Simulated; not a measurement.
# C2H5ClSSi: single points with varied inputs

Aim: run C2H5ClSSi under a spread of inputs, and see what each costs and gives.

Computed with an electronic-structure code, Gaussian basis. Level: the settings change from run to run.

**1. The geometry**

The structure was relaxed beforehand with PBE0-D4 in a triple-zeta def2 set.

10 atoms, charge 0, spin multiplicity 1.

Atoms are counted from 1 here; the program's logs count them from 0.

Bond lengths: C1–C2 1.327 Å, C1–H6 1.085 Å, C1–H7 1.085 Å, C2–Cl3 1.736 Å, C2–Si4 1.868 Å, Si4–S5 2.130 Å, Si4–H8 1.485 Å, Si4–H9 1.481 Å, S5–H10 1.344 Å. Angles: C2–C1–H6 122.6°, C2–C1–H7 119.6°, H6–C1–H7 117.8°, C1–C2–Cl3 120.6°, C1–C2–Si4 123.6°, Cl3–C2–Si4 115.8°, C2–Si4–S5 112.5°, C2–Si4–H8 106.3°, C2–Si4–H9 110.3°, S5–Si4–H8 111.9°, S5–Si4–H9 104.6°, H8–Si4–H9 111.4°, Si4–S5–H10 94.4°.

**2. BLYP/def2-TZVPD**

This run has unrestricted orbitals, high accuracy, the search for lower states set to full.

File in.yaml:

```yaml
crystal:
  periodic: [false, false, false]
  atoms:
    - {symbol: C, position_ang: [-1.588869, 0.711309, 0.316384]}
    - {symbol: C, position_ang: [-0.365816, 0.755386, -0.197800]}
    - {symbol: Cl, position_ang: [0.385063, 2.277819, -0.559291]}
    - {symbol: Si, position_ang: [0.651047, -0.764986, -0.578764]}
    - {symbol: S, position_ang: [2.478984, -0.815839, 0.513205]}
    - {symbol: H, position_ang: [-2.166784, 1.604628, 0.527332]}
    - {symbol: H, position_ang: [-2.042545, -0.248906, 0.536878]}
    - {symbol: H, position_ang: [-0.212247, -1.932992, -0.268446]}
    - {symbol: H, position_ang: [1.065622, -0.761810, -2.000789]}
    - {symbol: H, position_ang: [1.878645, -0.875708, 1.714291]}
basis:
  gaussian: {orbitals: def2-TZVPD}
magnetization: {spin_polarized: true, initial_magnetization: 0}
hamiltonian: {xc: {name: BLYP}}
accuracy: high
scf: {lower_state_search: full}
```

Command:

```sh
> dft run in.yaml --threads 4 --pin off --events-out ev --progress --plain --max-ram 10444MiB
```

Output:

```text
Functional definition: BLYP
  name "BLYP"
  cite "Becke, Phys. Rev. A 38, 3098 (1988) doi:10.1103/PhysRevA.38.3098"
  cite "Lee, Yang & Parr, Phys. Rev. B 37, 785 (1988) doi:10.1103/PhysRevB.37.785"
  parameter beta = 0.0042
  parameter a = 0.04918
  parameter b = 0.132
  parameter c = 0.2533
  parameter d = 0.349
  exchange = b88_x(beta = beta)
  correlation = lyp_c(a = a, b = b, c = c, d = d)
4196 factors; integrals over basis functions are off by at most 4.0e-9 eV
mean field evaluation 1: about -33377.8818 eV, gradient 5.4e1 eV
mean field evaluation 2: about -33377.8762 eV, gradient 5.4e1 eV
mean field evaluation 4: about -33390.3848 eV, gradient 1.6e1 eV
mean field evaluation 8: about -33391.8820 eV, gradient 3.2e-1 eV
mean field evaluation 16: about -33391.8822 eV, gradient 1.9e-4 eV
mean field -33391.88218668 eV, -1227.1290365299 hartree, gradient 8.0e-8 eV, S^2 0.000000; 0 other end points of the search recorded, 0 dependent functions left out
reference -33391.88225252 eV, -1227.1290389492 hartree; 32, 32 occupied and 222, 222 virtual orbitals, 4196 factors
Total energy: -33391.88225252 eV, -1227.1290389492 hartree
```

Wall time 24 s (4 threads of AMD EPYC 7R43, shared host); peak memory 1.9 GiB.

⟨S²⟩ 0.000.

**3. B3LYP5/aug-cc-pVDZ**

Set apart from the defaults: relativity set to scalar.

Changes to in.yaml since step 2:

```diff
@@ -14,6 +14,4 @@
 basis:
-  gaussian: {orbitals: def2-TZVPD}
-magnetization: {spin_polarized: true, initial_magnetization: 0}
-hamiltonian: {xc: {name: BLYP}}
-accuracy: high
-scf: {lower_state_search: full}
+  gaussian: {orbitals: aug-cc-pVDZ}
+hamiltonian: {xc: {name: B3LYP5}, pseudopotentials: {relativity: scalar}}
+output: {forces: true}
```

The command is unchanged.

Output, cut to the lines that bear on the results:

```text
Functional definition: B3LYP5
  name "B3LYP5"
  cite "Stephens, Devlin, Chabalowski & Frisch, J. Phys. Chem. 98, 11623 (1994) doi:10.1021/j100096a001"
  cite "Becke, Phys. Rev. A 38, 3098 (1988) doi:10.1103/PhysRevA.38.3098"
  cite "Lee, Yang & Parr, Phys. Rev. B 37, 785 (1988) doi:10.1103/PhysRevB.37.785"
  cite "Vosko, Wilk & Nusair, Can. J. Phys. 58, 1200 (1980) doi:10.1139/p80-159"
[...]
1725 factors; integrals over basis functions are off by at most 1.1e-3 eV
[...]
mean field -33462.00685528 eV, -1229.7060705687 hartree, gradient 7.9e-5 eV, S^2 0.000000; 0 other end points of the search recorded, 0 dependent functions left out
[...]
reference -33462.00722178 eV, -1229.7060840371 hartree; 32, 32 occupied and 140, 140 virtual orbitals, 1725 factors
Total energy: -33462.00722178 eV, -1229.7060840371 hartree
Relativity: scalar
Atom 0 at    -1.588869     0.711309     0.316384 Å, force    -0.440131     0.003956     0.183780 eV/Å
Atom 1 at    -0.365816     0.755386    -0.197800 Å, force     0.086307    -0.362046    -0.040493 eV/Å
Atom 2 at     0.385063     2.277819    -0.559291 Å, force     0.335845     0.777937    -0.177663 eV/Å
Atom 3 at     0.651047    -0.764986    -0.578764 Å, force    -0.263849    -0.236848    -0.345266 eV/Å
Atom 4 at     2.478984    -0.815839     0.513205 Å, force     0.699978    -0.037446     0.009190 eV/Å
Atom 5 at    -2.166784     1.604628     0.527332 Å, force    -0.149277     0.178687     0.054588 eV/Å
Atom 6 at    -2.042545    -0.248906     0.536878 Å, force    -0.124188    -0.181510     0.057044 eV/Å
Atom 7 at    -0.212247    -1.932992    -0.268446 Å, force    -0.067181    -0.116567     0.026129 eV/Å
Atom 8 at     1.065622    -0.761810    -2.000789 Å, force     0.039806    -0.004541    -0.135883 eV/Å
Atom 9 at     1.878645    -0.875708     1.714291 Å, force    -0.117311    -0.021623     0.368574 eV/Å
Dipole moment:    -0.371486    -0.182777     0.150816 e Å
```

It took 5.5 s on 4 threads of AMD EPYC 7R43, shared host; peak memory 0.54 GiB.

Largest force 0.866 eV/Å, dipole 2.12 D.

**4. wPBEh/6-31G**

Set apart from the defaults: atoms shaken by 0.03 Å, density fitting with def2-universal-jkfit.

File in.yaml:

```yaml
crystal:
  periodic: [false, false, false]
  atoms:
    - {symbol: C, position_ang: [-1.650410, 0.706920, 0.306595]}
    - {symbol: C, position_ang: [-0.411347, 0.721935, -0.196210]}
    - {symbol: Cl, position_ang: [0.384790, 2.333139, -0.572025]}
    - {symbol: Si, position_ang: [0.622969, -0.742564, -0.541952]}
    - {symbol: S, position_ang: [2.473838, -0.836325, 0.505238]}
    - {symbol: H, position_ang: [-2.131710, 1.664628, 0.512009]}
    - {symbol: H, position_ang: [-2.016171, -0.243483, 0.529228]}
    - {symbol: H, position_ang: [-0.231812, -1.889679, -0.306306]}
    - {symbol: H, position_ang: [1.087948, -0.764990, -1.962526]}
    - {symbol: H, position_ang: [1.910493, -0.862826, 1.762763]}
basis:
  gaussian: {orbitals: 6-31G, fitting: {mean_field: def2-universal-jkfit}}
hamiltonian: {xc: {name: wPBEh}}
```

Same command.

Output, cut to the lines that bear on the results:

```text
Functional definition: wPBEh
  name "wPBEh"
  cite "Heyd, Scuseria & Ernzerhof, J. Chem. Phys. 118, 8207 (2003) doi:10.1063/1.1564060"
  cite "Krukau, Vydrov, Izmaylov & Scuseria, J. Chem. Phys. 125, 224106 (2006) doi:10.1063/1.2404663"
  cite "Heyd & Scuseria, J. Chem. Phys. 120, 7274 (2004) doi:10.1063/1.1668634"
  cite "Ernzerhof & Perdew, J. Chem. Phys. 109, 3313 (1998) doi:10.1063/1.476928"
  cite "Perdew, Burke & Ernzerhof, Phys. Rev. Lett. 77, 3865 (1996) doi:10.1103/PhysRevLett.77.3865"
  parent pbe
[...]
624 factors; integrals over basis functions are off by at most 7.5e-2 eV
624 factors; integrals over basis functions are off by at most 1.8e-7 eV
[...]
mean field -33374.40247437 eV, -1226.4866689505 hartree, gradient 6.3e-5 eV, S^2 0.000000; 0 other end points of the search recorded, 0 dependent functions left out
reference -33374.40250901 eV, -1226.4866702236 hartree; 32, 32 occupied and 35, 35 virtual orbitals, 624 factors
Total energy: -33374.40250901 eV, -1226.4866702236 hartree
```

It took 1.1 s on 4 threads of AMD EPYC 7R43, shared host.

**5. PBEsol/def2-mTZVPP**

Set apart from the defaults: high accuracy.

File in.yaml:

```yaml
crystal:
  periodic: [false, false, false]
  atoms:
    - {symbol: C, position_ang: [-1.588869, 0.711309, 0.316384]}
    - {symbol: C, position_ang: [-0.365816, 0.755386, -0.197800]}
    - {symbol: Cl, position_ang: [0.385063, 2.277819, -0.559291]}
    - {symbol: Si, position_ang: [0.651047, -0.764986, -0.578764]}
    - {symbol: S, position_ang: [2.478984, -0.815839, 0.513205]}
    - {symbol: H, position_ang: [-2.166784, 1.604628, 0.527332]}
    - {symbol: H, position_ang: [-2.042545, -0.248906, 0.536878]}
    - {symbol: H, position_ang: [-0.212247, -1.932992, -0.268446]}
    - {symbol: H, position_ang: [1.065622, -0.761810, -2.000789]}
    - {symbol: H, position_ang: [1.878645, -0.875708, 1.714291]}
basis:
  gaussian: {orbitals: def2-mTZVPP}
hamiltonian: {xc: {name: PBEsol}}
accuracy: high
output: {forces: true}
```

The command is unchanged.

Output, cut to the lines that bear on the results:

```text
Functional definition: PBEsol
  name "PBEsol"
  cite "Perdew et al., Phys. Rev. Lett. 100, 136406 (2008) doi:10.1103/PhysRevLett.100.136406"
  cite "Perdew, Burke & Ernzerhof, Phys. Rev. Lett. 77, 3865 (1996) doi:10.1103/PhysRevLett.77.3865"
  parent pbesol
[...]
2957 factors; integrals over basis functions are off by at most 1.4e-8 eV
[...]
mean field -33315.96633403 eV, -1224.3391804025 hartree, gradient 5.4e-8 eV, S^2 0.000000; 0 other end points of the search recorded, 0 dependent functions left out
[...]
reference -33315.96633784 eV, -1224.3391805424 hartree; 32, 32 occupied and 112, 112 virtual orbitals, 2957 factors
Total energy: -33315.96633784 eV, -1224.3391805424 hartree
Atom 0 at    -1.588869     0.711309     0.316384 Å, force    -0.178001    -0.022368     0.079424 eV/Å
Atom 1 at    -0.365816     0.755386    -0.197800 Å, force     0.249755    -0.159906    -0.114599 eV/Å
Atom 2 at     0.385063     2.277819    -0.559291 Å, force     0.206325     0.333193    -0.093745 eV/Å
Atom 3 at     0.651047    -0.764986    -0.578764 Å, force    -0.067553     0.070816     0.014043 eV/Å
Atom 4 at     2.478984    -0.815839     0.513205 Å, force     0.419330     0.010655    -0.265134 eV/Å
Atom 5 at    -2.166784     1.604628     0.527332 Å, force    -0.214736     0.317381     0.075014 eV/Å
Atom 6 at    -2.042545    -0.248906     0.536878 Å, force    -0.170526    -0.347263     0.083667 eV/Å
Atom 7 at    -0.212247    -1.932992    -0.268446 Å, force    -0.136143    -0.175835     0.043838 eV/Å
Atom 8 at     1.065622    -0.761810    -2.000789 Å, force     0.078178    -0.003482    -0.204637 eV/Å
Atom 9 at     1.878645    -0.875708     1.714291 Å, force    -0.186629    -0.023191     0.382128 eV/Å
Dipole moment:    -0.353917    -0.173304     0.165729 e Å
```

Run time: 7 s. Hardware: 4 threads of AMD EPYC 7R43, shared host; peak memory 0.52 GiB.

Largest force 0.496 eV/Å, dipole 2.05 D.

**6. PBE-QIDH/def2-SVPD**

Options: atoms shaken by 0.15 Å, the search for lower states set to off.

File in.yaml:

```yaml
crystal:
  periodic: [false, false, false]
  atoms:
    - {symbol: C, position_ang: [-1.745097, 0.629908, 0.240741]}
    - {symbol: C, position_ang: [-0.252099, 1.064098, 0.078069]}
    - {symbol: Cl, position_ang: [0.308700, 2.366490, -0.438796]}
    - {symbol: Si, position_ang: [0.503984, -0.639892, -0.462961]}
    - {symbol: S, position_ang: [2.525283, -0.883905, 0.859246]}
    - {symbol: H, position_ang: [-2.067548, 1.535711, 0.307725]}
    - {symbol: H, position_ang: [-1.937380, -0.250956, 0.511433]}
    - {symbol: H, position_ang: [-0.198959, -2.251805, -0.383558]}
    - {symbol: H, position_ang: [1.138970, -0.777534, -2.028120]}
    - {symbol: H, position_ang: [2.003844, -0.803347, 1.705527]}
basis:
  gaussian: {orbitals: def2-SVPD}
hamiltonian: {xc: {name: PBE-QIDH}}
scf: {lower_state_search: off}
```

Same command.

Output, cut to the lines that bear on the results:

```text
Functional definition: PBE-QIDH
  name "PBE-QIDH"
  cite "Brémond, Sancho-García, Pérez-Jiménez & Adamo, J. Chem. Phys. 141, 031101 (2014) doi:10.1063/1.4890314"
  cite "Perdew, Burke & Ernzerhof, Phys. Rev. Lett. 77, 3865 (1996) doi:10.1103/PhysRevLett.77.3865"
[...]
1521 factors; integrals over basis functions are off by at most 1.1e-3 eV
[...]
mean field -33342.20481117 eV, -1225.3034266522 hartree, gradient 4.0e-6 eV, S^2 0.000000; 0 other end points of the search recorded, 0 dependent functions left out
17 core orbitals not correlated: weight in the atoms' cores, before any rotation towards them, 1.000 or more for the frozen orbitals, at most 0.000 for the correlated occupied ones
reference -33342.20482987 eV, -1225.3034273397 hartree; 15, 15 occupied and 126, 126 virtual orbitals, 1521 factors
second order -21.63098543 eV of doubles, -0.00000000 eV of singles
Total energy: -33349.41515835 eV, -1225.5684020239 hartree
Checks for a lower state left out: stability, starts, cluster_reference, orbital_swaps, neighbouring_geometries, increment
```

Run time: 3 s. Hardware: 4 threads of AMD EPYC 7R43, shared host; peak memory 0.4 GiB.

[end of part 1 of 2]
